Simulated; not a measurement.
**Cd in [Kr] 4d10 5s2: an all-electron calculation**

What are the levels of neutral cadmium, how large are its shells, and how does its energy divide?

The numbers are computed with a radial shooting solver on a logarithmic mesh, Libxc functionals (Dirac Kohn-Sham, PBE, spin-unpolarised, spherical densities, finite nucleus), except any that are marked as measured or tabulated.

**1. The atom as given**

| Property | Result |
| --- | --- |
| element | cadmium (Z = 48) |
| charge | 0 |
| electrons | 48 |
| configuration | [Kr] 4d10 5s2 |
| nuclear rms radius | 4.6087 fm |

The outer shells:

Cd
```
[Kr] core
4d [↑↓][↑↓][↑↓][↑↓][↑↓]
5s [↑↓]
```

**2. The calculation**

The run's settings:

```text
Z 48
configuration [Kr] 4d10 5s2 5p0 6s0 4f0 5d0
relativity Dirac
functional pbe,pbe
spin unpolarised
j_filling energy
nucleus finite rms 4.6087 fm
c 137.035999084
```

**Question.** What will this run give?

The runs gave:

```
                        quantity                   value
                    total energy     -5595.90857 hartree
exchange-correlation share of it                  2.76 %
                            −T/E                  1.0486
          highest occupied level        5s1/2, -5.660 eV
    most extended occupied level  5s1/2, <r> = 2.90 bohr
 radius at density 0.001 e/bohr³               4.38 bohr
    maxima of the radial density                       4
         ionisation energy, NIST         8.994 (exp.) eV
```

**Reading.** The radial density shows 4 maxima for 5 occupied principal shells; where shells overlap, one shows as a shoulder or not at all. Relativity lifts −T/E to 1.049. The top level binds by 5.660 eV, 63 % of the NIST ionisation energy of 8.994 eV; the potential of a semilocal functional falls off too fast, so its top eigenvalue is too shallow. 

**Sources of the measured values.**

NIST reports: ionisation energy of Cd 8.99382 eV.

Run time: the run behind this took 0.15 s of wall time on one thread (processor not recorded).
